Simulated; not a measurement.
# Molecular dynamics of Cs₈Pd₄F₂₃, charge +1

Input:

```yaml
accuracy: low
crystal:
  lattice:
    - [9.09, 0.0, 0.0]
    - [0.0, 9.09, 0.0]
    - [0.0, 0.0, 9.09]
  atoms:
    - { symbol: Cs, position: [0.25, 0.25, 0.25] }
    - { symbol: Cs, position: [0.75, 0.75, 0.75] }
    - { symbol: Pd, position: [0.0, 0.0, 0.0] }
    - { symbol: F, position: [0.21, 0.5, 0.5] }
    - { symbol: F, position: [0.5, 0.21, 0.5] }
    - { symbol: F, position: [0.5, 0.79, 0.5] }
    - { symbol: F, position: [0.5, 0.5, 0.21] }
    - { symbol: F, position: [0.5, 0.5, 0.79] }
    - { symbol: Cs, position: [0.75, 0.75, 0.25] }
    - { symbol: Cs, position: [0.25, 0.25, 0.75] }
    - { symbol: Pd, position: [0.5, 0.5, 0.0] }
    - { symbol: F, position: [0.71, 0.0, 0.5] }
    - { symbol: F, position: [0.0, 0.71, 0.5] }
    - { symbol: F, position: [0.29, 0.0, 0.5] }
    - { symbol: F, position: [0.0, 0.29, 0.5] }
    - { symbol: F, position: [0.0, 0.0, 0.21] }
    - { symbol: F, position: [0.0, 0.0, 0.79] }
    - { symbol: Cs, position: [0.75, 0.25, 0.75] }
    - { symbol: Cs, position: [0.25, 0.75, 0.25] }
    - { symbol: Pd, position: [0.5, 0.0, 0.5] }
    - { symbol: F, position: [0.71, 0.5, 0.0] }
    - { symbol: F, position: [0.0, 0.21, 0.0] }
    - { symbol: F, position: [0.29, 0.5, 0.0] }
    - { symbol: F, position: [0.0, 0.79, 0.0] }
    - { symbol: F, position: [0.0, 0.5, 0.71] }
    - { symbol: F, position: [0.0, 0.5, 0.29] }
    - { symbol: Cs, position: [0.25, 0.75, 0.75] }
    - { symbol: Cs, position: [0.75, 0.25, 0.25] }
    - { symbol: Pd, position: [0.0, 0.5, 0.5] }
    - { symbol: F, position: [0.21, 0.0, 0.0] }
    - { symbol: F, position: [0.5, 0.71, 0.0] }
    - { symbol: F, position: [0.79, 0.0, 0.0] }
    - { symbol: F, position: [0.5, 0.29, 0.0] }
    - { symbol: F, position: [0.5, 0.0, 0.71] }
    - { symbol: F, position: [0.5, 0.0, 0.29] }
total_charge: 1
basis:
  ecutwfc: 420.0
kpoints:
  mp_grid: { grid: [1, 1, 1] }
hamiltonian:
  xc: pbe
scf:
  occupations: { method: fermi_dirac, width: 0.05 }
  lower_state_search: "off"
md:
  timestep: 2
  n_steps: 180
  ensemble: nve
  temperature: 3000.0
  initial_velocities: maxwell_boltzmann
  seed: 316315
```

Command:

```bash
$ dft run input.yaml --threads 2 --pin off --max-ram 5120MiB --backend cpu --events-out ev --progress --plain --runs-dir out
```

It starts from an unrelaxed structure (largest force component 0.71 eV/Å).

Output, in part (step lines):

```
md step     0: t =     0.00 fs  T =  3000.0 K  F+E_penalty+E_count = -91862.81426719 eV  E_kin = 13.184520 eV  conserved = -91849.62974730 eV  (20 SCF iters)
md step     1: t =     2.00 fs  T =  2962.7 K  F+E_penalty+E_count = -91862.64985637 eV  E_kin = 13.020681 eV  conserved = -91849.62917522 eV  (15 SCF iters)
md step     2: t =     4.00 fs  T =  2862.9 K  F+E_penalty+E_count = -91862.20716222 eV  E_kin = 12.582031 eV  conserved = -91849.62513130 eV  (16 SCF iters)
md step     3: t =     6.00 fs  T =  2716.1 K  F+E_penalty+E_count = -91861.55444698 eV  E_kin = 11.936849 eV  conserved = -91849.61759773 eV  (17 SCF iters)
md step     4: t =     8.00 fs  T =  2549.1 K  F+E_penalty+E_count = -91860.81126422 eV  E_kin = 11.202740 eV  conserved = -91849.60852402 eV  (18 SCF iters)
md step     5: t =    10.00 fs  T =  2392.5 K  F+E_penalty+E_count = -91860.11671333 eV  E_kin = 10.514828 eV  conserved = -91849.60188522 eV  (12 SCF iters)
md step     6: t =    12.00 fs  T =  2268.7 K  F+E_penalty+E_count = -91859.57120699 eV  E_kin = 9.970363 eV  conserved = -91849.60084382 eV  (10 SCF iters)
md step     7: t =    14.00 fs  T =  2181.4 K  F+E_penalty+E_count = -91859.19155560 eV  E_kin = 9.586853 eV  conserved = -91849.60470309 eV  (11 SCF iters)
[... lines left out ...]
```

The steps, from the saved trajectory:

```tsv
time (fs)	T (K)	potential energy less start (eV)	conserved less start (meV/atom)
0	3000	0.000	0.00
12	2269	3.243	0.83
24	1849	5.080	0.57
36	1523	6.515	0.71
48	1595	6.196	0.55
60	1714	5.673	0.62
72	1926	4.730	0.34
84	1469	6.744	0.49
96	977	8.914	0.67
108	1057	8.560	0.60
120	1205	7.910	0.56
132	1344	7.298	0.56
144	1542	6.426	0.52
156	1524	6.503	0.41
168	1250	7.719	0.76
180	1523	6.506	0.43
192	1384	7.121	0.55
204	1309	7.455	0.71
216	1616	6.095	0.40
228	1365	7.209	0.68
240	1304	7.476	0.62
252	1422	6.955	0.58
264	1389	7.096	0.49
276	1454	6.814	0.53
288	1556	6.365	0.51
300	1222	7.837	0.62
312	991	8.855	0.73
324	1221	7.838	0.54
336	1325	7.382	0.54
348	1390	7.096	0.54
360	1434	6.903	0.55
```

The run went to its last step. The conserved energy stayed within 0.83 meV per atom of its start (net change 0.55 meV per atom), so the integration is sound. Over the second half the temperature averaged 0.45 of the 3000 K drawn at the start: a run that starts near a minimum puts about half its kinetic energy into the potential. A run of 0.36 ps of so small a system gives no equilibrium averages. Limits of this set-up: coarse k mesh, no spin, though dangling bonds at a vacancy may carry it, a small cell, in which the defect meets its images, a typed lattice constant that wasn't relaxed here, low accuracy level, charged cell in a uniform background, uncorrected.

Mean squared displacements from the first frame to the last, about the centre of mass: Cs 0.51 Å², Pd 0.73 Å², F 1.11 Å².

Last frame:

```xyz
35
Lattice="9.0900 0.0000 0.0000 0.0000 9.0900 0.0000 0.0000 0.0000 9.0900" Properties=species:S:1:pos:R:3
Cs 1.778 2.187 2.445
Cs 6.785 6.843 7.159
Pd 0.613 0.022 -0.603
F 0.816 4.246 4.304
F 4.658 2.032 4.214
F 4.586 7.344 4.650
F 5.001 4.832 2.320
F 4.274 4.003 7.542
Cs 7.264 7.181 2.137
Cs 2.753 2.310 5.833
Pd 4.551 4.366 0.524
F 6.665 -0.073 4.596
F -0.153 6.535 5.188
F 2.794 -0.043 3.688
F -1.655 3.024 5.191
F 0.757 -0.634 1.391
F -0.205 0.492 6.796
Cs 6.221 2.202 7.708
Cs 2.224 6.523 2.413
Pd 4.702 0.112 4.091
F 6.433 4.642 -0.024
F 0.802 1.887 -0.173
F 2.506 4.070 0.639
F 0.109 7.256 -0.971
F 0.308 3.824 6.637
F -2.412 5.444 4.426
Cs 2.429 6.394 6.386
Cs 7.203 2.655 1.896
Pd -0.855 4.755 5.465
F 2.401 -0.161 -1.252
F 4.171 6.266 0.148
F 7.904 0.399 0.356
F 4.652 2.474 0.743
F 4.801 0.153 6.111
F 4.695 -0.297 2.173
```

Time of the run: 16 min on 2 threads of Intel(R) Xeon(R) Platinum 8259CL CPU @ 2.50GHz (Skylake/Cascade Lake), with other jobs on the host, peak memory 0.95 GiB.
